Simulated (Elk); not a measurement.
# Ag2Pt3 in Elk: band structure with PBE

Aim: the band structure of Ag2Pt3 with PBE.

All numbers are computed with Elk 11.2.3 (patched build); they aren't measurements. Logs are shortened: lines on timing, memory, paths and dates and some standing lists are left out, and cuts for length are marked.

### 1 The cell of the first run

The cell holds a slab with vacuum, 5 atoms: a = 2.783 Å, b = 2.783 Å, c = 24.590 Å, α = 90.00°, β = 90.00°, γ = 120.00°.

### 2 Band structure, PBE (the (0 0 1) slab of AgPt, cut from the database cell, not relaxed)

The input, elk.in:

```
tasks
  0
  21

xctype
  20

rgkmax
  8.0

gmaxvr
  14.0

lmaxapw
  9

lmaxo
  8

nrmtscf
  1.5

nempty
  8

epspot
  1e-06

epsengy
  1e-05

maxscl
  120

stype
  3

swidth
  0.001837466

tforce
  .true.

plot1d
  8 80
  0.0 0.0 0.0
  0.5 0.0 0.0
  0.3333333333 0.3333333333 0.0
  0.0 0.0 0.0
  0.0 0.0 0.5
  0.5 0.0 0.5
  0.3333333333 0.3333333333 0.5
  0.0 0.0 0.5

sppath
  './'

avec
  5.25919625354 0.00000000000 0.00000000000
  -2.62959812669 4.55459755901 0.00000000000
  0.00000000000 0.00000000000 46.46876859651

atoms
  2
  'Pt.in'
  3
  0.6666666700 0.3333333400 0.3049993870   0.000 0.000 0.000
  0.6666666700 0.3333333400 0.5000000000   0.000 0.000 0.000
  0.6666666700 0.3333333400 0.6950006130   0.000 0.000 0.000
  'Ag.in'
  2
  0.0000000000 0.0000000000 0.4024996935   0.000 0.000 0.000
  0.0000000000 0.0000000000 0.5975003065   0.000 0.000 0.000

ngridk
  9 9 1
```

The input, Pt.in:

```
 'Pt'                                       : spsymb
 'platinum'                                 : spname
  -78.0000                                  : spzn
   355605.4401                              : spmass
  0.226455E-06    2.5200    42.0382    700    : rminsp, rmt, rmaxsp, nrmt
  22                                        : nstsp
   1   0   1   2.00000  T                   : nsp, lsp, ksp, occsp, spcore
   2   0   1   2.00000  T
   2   1   1   2.00000  T
   2   1   2   4.00000  T
   3   0   1   2.00000  T
   3   1   1   2.00000  T
   3   1   2   4.00000  T
   3   2   2   4.00000  T
   3   2   3   6.00000  T
   4   0   1   2.00000  T
   4   1   1   2.00000  T
   4   1   2   4.00000  T
   4   2   2   4.00000  T
   4   2   3   6.00000  T
   4   3   3   6.00000  F
   4   3   4   8.00000  F
   5   0   1   2.00000  T
   5   1   1   2.00000  F
   5   1   2   4.00000  F
   5   2   2   4.00000  F
   5   2   3   5.00000  F
   6   0   1   1.00000  F
   1                                        : apword
    0.1500   0  F                           : apwe0, apwdm, apwve
   0                                        : nlx
   7                                        : nlorb
   0   2                                    : lorbl, lorbord
    0.1500   0  F                           : lorbe0, lorbdm, lorbve
    0.1500   1  F
   1   2                                    : lorbl, lorbord
    0.1500   0  F                           : lorbe0, lorbdm, lorbve
    0.1500   1  F
   2   2                                    : lorbl, lorbord
    0.1500   0  F                           : lorbe0, lorbdm, lorbve
    0.1500   1  F
   3   2                                    : lorbl, lorbord
    0.1500   0  F                           : lorbe0, lorbdm, lorbve
    0.1500   1  F
   3   2                                    : lorbl, lorbord
    0.1500   0  F                           : lorbe0, lorbdm, lorbve
   -2.5235   0  T
   1   2                                    : lorbl, lorbord
    0.1500   0  F                           : lorbe0, lorbdm, lorbve
   -1.9151   0  T
   2   2                                    : lorbl, lorbord
    0.1500   0  F                           : lorbe0, lorbdm, lorbve
   -0.2143   0  T
```

The input, Ag.in:

```
 'Ag'                                       : spsymb
 'silver'                                   : spname
  -47.0000                                  : spzn
   196631.6998                              : spmass
  0.291730E-06    2.3400    45.2731    600    : rminsp, rmt, rmaxsp, nrmt
  15                                        : nstsp
   1   0   1   2.00000  T                   : nsp, lsp, ksp, occsp, spcore
   2   0   1   2.00000  T
   2   1   1   2.00000  T
   2   1   2   4.00000  T
   3   0   1   2.00000  T
   3   1   1   2.00000  T
   3   1   2   4.00000  T
   3   2   2   4.00000  T
   3   2   3   6.00000  T
   4   0   1   2.00000  F
   4   1   1   2.00000  F
   4   1   2   4.00000  F
   4   2   2   4.00000  F
   4   2   3   6.00000  F
   5   0   1   1.00000  F
   1                                        : apword
    0.1500   0  F                           : apwe0, apwdm, apwve
   0                                        : nlx
   6                                        : nlorb
   0   2                                    : lorbl, lorbord
    0.1500   0  F                           : lorbe0, lorbdm, lorbve
    0.1500   1  F
   1   2                                    : lorbl, lorbord
    0.1500   0  F                           : lorbe0, lorbdm, lorbve
    0.1500   1  F
   2   2                                    : lorbl, lorbord
    0.1500   0  F                           : lorbe0, lorbdm, lorbve
    0.1500   1  F
   0   2                                    : lorbl, lorbord
    0.1500   0  F                           : lorbe0, lorbdm, lorbve
   -3.4920   0  T
   1   2                                    : lorbl, lorbord
    0.1500   0  F                           : lorbe0, lorbdm, lorbve
   -2.0961   0  T
   2   2                                    : lorbl, lorbord
    0.1500   0  F                           : lorbe0, lorbdm, lorbve
   -0.2735   0  T
```

Potentials or basis: APW+lo.

On the command line:

```console
$ OMP_NUM_THREADS=8 elk
```

INFO.OUT:

```text
┌─────────────────────────┐
│ Elk code version 11.2.3 │
└─────────────────────────┘

All units are atomic (Hartree, Bohr, etc.)

┌─────────────────────────────────────────────────┐
│ Ground-state run starting from atomic densities │
└─────────────────────────────────────────────────┘

Lattice vectors :
   5.259196254       0.000000000       0.000000000
  -2.629598127       4.554597559       0.000000000
   0.000000000       0.000000000       46.46876860

Reciprocal lattice vectors :
   1.194704477      0.6897629511      -0.000000000
   0.000000000       1.379525902       0.000000000
   0.000000000      -0.000000000      0.1352130796

Unit cell volume      :    1113.090690
Brillouin zone volume :   0.2228481611

Muffin-tin inner radius fraction :   0.1000000000E-01

Nuclei treated as point charges

Species : 1 (Pt)
 parameters loaded from : Pt.in
 name : platinum
 nuclear charge    :   -78.00000000
 electronic charge :    78.00000000
 atomic mass :    355605.4401
 muffin-tin radius :    2.520000000
 number of radial points in muffin-tin :   1049
 inner part over the whole radius :   0.9874451915E-02
 number on inner part of muffin-tin    :    758
 approximate nuclear radius :   0.1029052813E-03
 number of mesh points to nuclear radius :    412
 atomic positions (lattice), magnetic fields (Cartesian) :
  1 :   0.66666667  0.33333334  0.90249969    0.00000000  0.00000000  0.00000000
  2 :   0.66666667  0.33333334  0.09750031    0.00000000  0.00000000  0.00000000
  3 :   0.66666667  0.33333334  0.29250092    0.00000000  0.00000000  0.00000000

Species : 2 (Ag)
 parameters loaded from : Ag.in
 name : silver
 nuclear charge    :   -47.00000000
 electronic charge :    47.00000000
 atomic mass :    196631.6998
 muffin-tin radius :    2.340000000
 number of radial points in muffin-tin :    897
 inner part over the whole radius :   0.9836803737E-02
 number on inner part of muffin-tin    :    643
 approximate nuclear radius :   0.8648227117E-04
 number of mesh points to nuclear radius :    336
 atomic positions (lattice), magnetic fields (Cartesian) :
  1 :   0.00000000  0.00000000  0.00000000    0.00000000  0.00000000  0.00000000
  2 :   0.00000000  0.00000000  0.19500061    0.00000000  0.00000000  0.00000000

Total number of atoms per unit cell :    5
Total muffin-tin volume :    308.4408630
 ratio of muffin-tin to unit cell volume :   0.2771030840

Spin treatment :
 spin-unpolarised

Number of Bravais lattice symmetries :   24
Number of crystal symmetries         :   12
Crystal has no inversion symmetry
Complex Hermitian eigensolver will be used

k-point grid :      9     9     1
k-point offset :    0.000000000       0.000000000       0.000000000
k-point set is reduced with full crystal symmetry group
Total number of k-points :       19

Muffin-tin radius times maximum |G+k| :    8.000000000
 using average radius
Maximum |G+k| for APW functions       :    3.267973856
Maximum (1/2)|G+k|²                   :    5.339826562
Maximum |G| for potential and density :    14.00000000
Constant for pseudocharge density :    9
 order of it for each species :   16  16
 order of it for pair densities of each species (exact exchange by exxq0 0: 18) :   14  12
[... 59 lines left out ...]
 exchange                    :     -1349.7347952667
 correlation                 :     -19.421375716740
 electron entropic           :    -0.18044175908668E-02
 total energy                :     -65975.254475841
[... 11 lines left out ...]
 valence                     :    128.0000000
 interstitial                :    8.864825060
 muffin-tins (core leakage)
  species : 1 (Pt)
   atom 1                    :    76.20853668     (  0.7261012772E-03)
   atom 2                    :    76.32618648     (  0.7352881551E-03)
   atom 3                    :    76.20853668     (  0.7261012772E-03)
  species : 2 (Ag)
   atom 1                    :    45.19595755     ( -0.1106448035E-05)
   atom 2                    :    45.19595755     ( -0.1106448035E-05)
 total in muffin-tins        :    319.1351749
 total calculated charge     :    327.9965102
 total charge                :    328.0000000
 error                       :   0.3489833534E-02

┌─────────────────┐
│ Loop number : 2 │
└─────────────────┘

Energies :
 Fermi                       :    -0.20871943657246E-01
 sum of occupied eigenvalues :     -40458.279286353
 electron kinetic            :      74430.464225257
 core electron kinetic       :      71592.753913935
 Coulomb                     :     -139036.46598921
 Coulomb potential           :     -113144.26412101
 nuclear-nuclear             :      20808.426497247
 electron-nuclear            :     -206627.80901599
 Madelung                    :     -82464.333928710
 xc potential                :     -1744.4793906050
 exchange                    :     -1349.7837418499
 correlation                 :     -19.421511831469
 electron entropic           :    -0.18122514629684E-02
 total energy                :     -65975.208829889
[... 11 lines left out ...]
 valence                     :    128.0000000
 interstitial                :    8.838888547
 muffin-tins (core leakage)
  species : 1 (Pt)
   atom 1                    :    76.21670531     (  0.7245793711E-03)
   atom 2                    :    76.32841527     (  0.7337670528E-03)
   atom 3                    :    76.21670531     (  0.7245793711E-03)
  species : 2 (Ag)
   atom 1                    :    45.19964279     ( -0.1106471178E-05)
   atom 2                    :    45.19964279     ( -0.1106471178E-05)
 total in muffin-tins        :    319.1611115
 total calculated charge     :    327.9965143
 total charge                :    328.0000000
 error                       :   0.3485710183E-02

RMS change in Kohn-Sham potential (target) :   0.2035771459     (  0.1000000000E-05)
Absolute change in total energy (target)   :   0.4564595238E-01 (  0.1000000000E-04)

[... 21 loops left out; their totals and residuals stand in TOTENERGY.OUT and RMSDVS.OUT ...]

┌──────────────────┐
│ Loop number : 24 │
└──────────────────┘

Energies :
 Fermi                       :     0.54772356940127E-01
 sum of occupied eigenvalues :     -40443.811613561
 electron kinetic            :      74455.780981797
 core electron kinetic       :      71592.454642483
 Coulomb                     :     -139059.64836226
 Coulomb potential           :     -113106.79428683
 nuclear-nuclear             :      20808.426497247
 electron-nuclear            :     -206712.24222815
 Madelung                    :     -82506.251218850
 xc potential                :     -1792.7983085291
 exchange                    :     -1351.4327718032
 correlation                 :     -19.423709584174
 electron entropic           :    -0.18725917772700E-02
 total energy                :     -65974.725734447
[... 11 lines left out ...]
 valence                     :    128.0000000
 interstitial                :    7.850377198
 muffin-tins (core leakage)
  species : 1 (Pt)
   atom 1                    :    76.43429392     (  0.6679000325E-03)
   atom 2                    :    76.51729290     (  0.6729379274E-03)
   atom 3                    :    76.43429392     (  0.6679000325E-03)
  species : 2 (Ag)
   atom 1                    :    45.38187103     ( -0.1106987220E-05)
   atom 2                    :    45.38187103     ( -0.1106987220E-05)
 total in muffin-tins        :    320.1496228
 total calculated charge     :    327.9966846
 total charge                :    328.0000000
 error                       :   0.3315411539E-02

RMS change in Kohn-Sham potential (target) :   0.1513055355E-07 (  0.1000000000E-05)
Absolute change in total energy (target)   :   0.5060399417E-05 (  0.1000000000E-04)

Convergence targets achieved

┌──────────────────┐
│ Loop number : 25 │
└──────────────────┘

Energies :
 Fermi                       :     0.54772359817636E-01
 sum of occupied eigenvalues :     -40443.811612848
 electron kinetic            :      74455.780983119
 core electron kinetic       :      71592.454643048
 Coulomb                     :     -139059.64836258
 Coulomb potential           :     -113106.79429144
 nuclear-nuclear             :      20808.426497247
 electron-nuclear            :     -206712.24222402
 Madelung                    :     -82506.251216859
 xc potential                :     -1792.7983045320
 exchange                    :     -1351.4327717905
 correlation                 :     -19.423709580254
 electron entropic           :    -0.18725917907416E-02
 total energy                :     -65974.725733420
[... 11 lines left out ...]
 valence                     :    128.0000000
 interstitial                :    7.850377149
 muffin-tins (core leakage)
  species : 1 (Pt)
   atom 1                    :    76.43429392     (  0.6679000315E-03)
   atom 2                    :    76.51729293     (  0.6729379218E-03)
   atom 3                    :    76.43429392     (  0.6679000315E-03)
  species : 2 (Ag)
   atom 1                    :    45.38187104     ( -0.1106986424E-05)
   atom 2                    :    45.38187104     ( -0.1106986424E-05)
 total in muffin-tins        :    320.1496229
 total calculated charge     :    327.9966846
 total charge                :    328.0000000
 error                       :   0.3315411555E-02

┌──────────────────────────────┐
│ Self-consistent loop stopped │
└──────────────────────────────┘

Warning : core states of species 1 leak from the muffin-tin :   0.6729379218E-03

Wrote STATE.OUT

Warning : forces can be off the total's slope at a low rgkmax or by a GGA

Forces :
 species :    1 (Pt)
  atom :    1
   Hellmann-Feynman          :    -0.00000000    0.00000000   -0.10756594
   IBS                       :     0.00000000   -0.00000000    0.10825258
   total force               :    -0.00000000   -0.00000000    0.00068664
   total magnitude           :     0.00068664
  atom :    2
   Hellmann-Feynman          :    -0.00000000   -0.00000000   -0.00000000
   IBS                       :     0.00000000    0.00000000    0.00000000
   total force               :    -0.00000000    0.00000000   -0.00000000
   total magnitude           :     0.00000000
  atom :    3
   Hellmann-Feynman          :    -0.00000000   -0.00000000    0.10756594
   IBS                       :     0.00000000    0.00000000   -0.10825258
   total force               :    -0.00000000   -0.00000000   -0.00068664
   total magnitude           :     0.00068664
 species :    2 (Ag)
  atom :    1
   Hellmann-Feynman          :     0.00000000    0.00000000   -0.17730160
   IBS                       :    -0.00000000   -0.00000000    0.17477815
   total force               :     0.00000000    0.00000000   -0.00252345
   total magnitude           :     0.00252345
  atom :    2
   Hellmann-Feynman          :     0.00000000    0.00000000    0.17730160
   IBS                       :    -0.00000000   -0.00000000   -0.17477815
   total force               :     0.00000000    0.00000000    0.00252345
   total magnitude           :     0.00252345
```

Wall time 83 s (8 threads of Arm Neoverse V2, shared host); peak memory 1.1 GiB.

Results:

* Free energy: -1795263.7444 eV
* Largest force: 0.130 eV/Å
* Band gap along the path: none (metal or under the smearing width)
* Density of states at the Fermi level: 6.60 states/eV per cell

Forces on the atoms (eV/Å):
```
Pt   0.000  0.000  0.035
Ag   0.000  0.000 -0.130
Pt   0.000  0.000  0.000
Ag   0.000  0.000  0.130
Pt   0.000  0.000 -0.035
```

Levels at the corners of the path, in eV from the Fermi level:
| point | band 61 | band 62 | band 63 | band 64 | band 65 | band 66 | band 67 | band 68 |
| --- | --- | --- | --- | --- | --- | --- | --- | --- |
| Γ | -1.91 | -0.39 | -0.39 | -0.01 | -0.01 | -0.01 | -0.01 | 0.15 |
| M | 0.79 | 1.04 | 1.04 | 1.40 | 1.62 | 2.15 | 2.77 | 3.46 |
| K | -0.91 | -0.54 | -0.38 | 4.39 | 4.86 | 5.55 | 5.62 | 6.05 |
| Γ | -1.91 | -0.39 | -0.39 | -0.01 | -0.01 | -0.01 | -0.01 | 0.15 |
| A | -1.91 | -0.39 | -0.39 | -0.01 | -0.01 | -0.01 | -0.01 | 0.15 |
| L | 0.79 | 1.04 | 1.04 | 1.40 | 1.62 | 2.15 | 2.77 | 3.46 |
| H | -0.90 | -0.54 | -0.37 | 4.39 | 4.86 | 5.55 | 5.62 | 6.05 |
| A | -1.91 | -0.39 | -0.39 | -0.01 | -0.01 | -0.01 | -0.01 | 0.15 |

Caveat: with lmaxo under 10 this program's forces and energies of distorted or low-symmetry cells aren't converged; spin-orbit coupling is left out, which moves the levels of the heavy elements; forces at this basis size can be off by some per cent; some core charge leaks from the spheres.
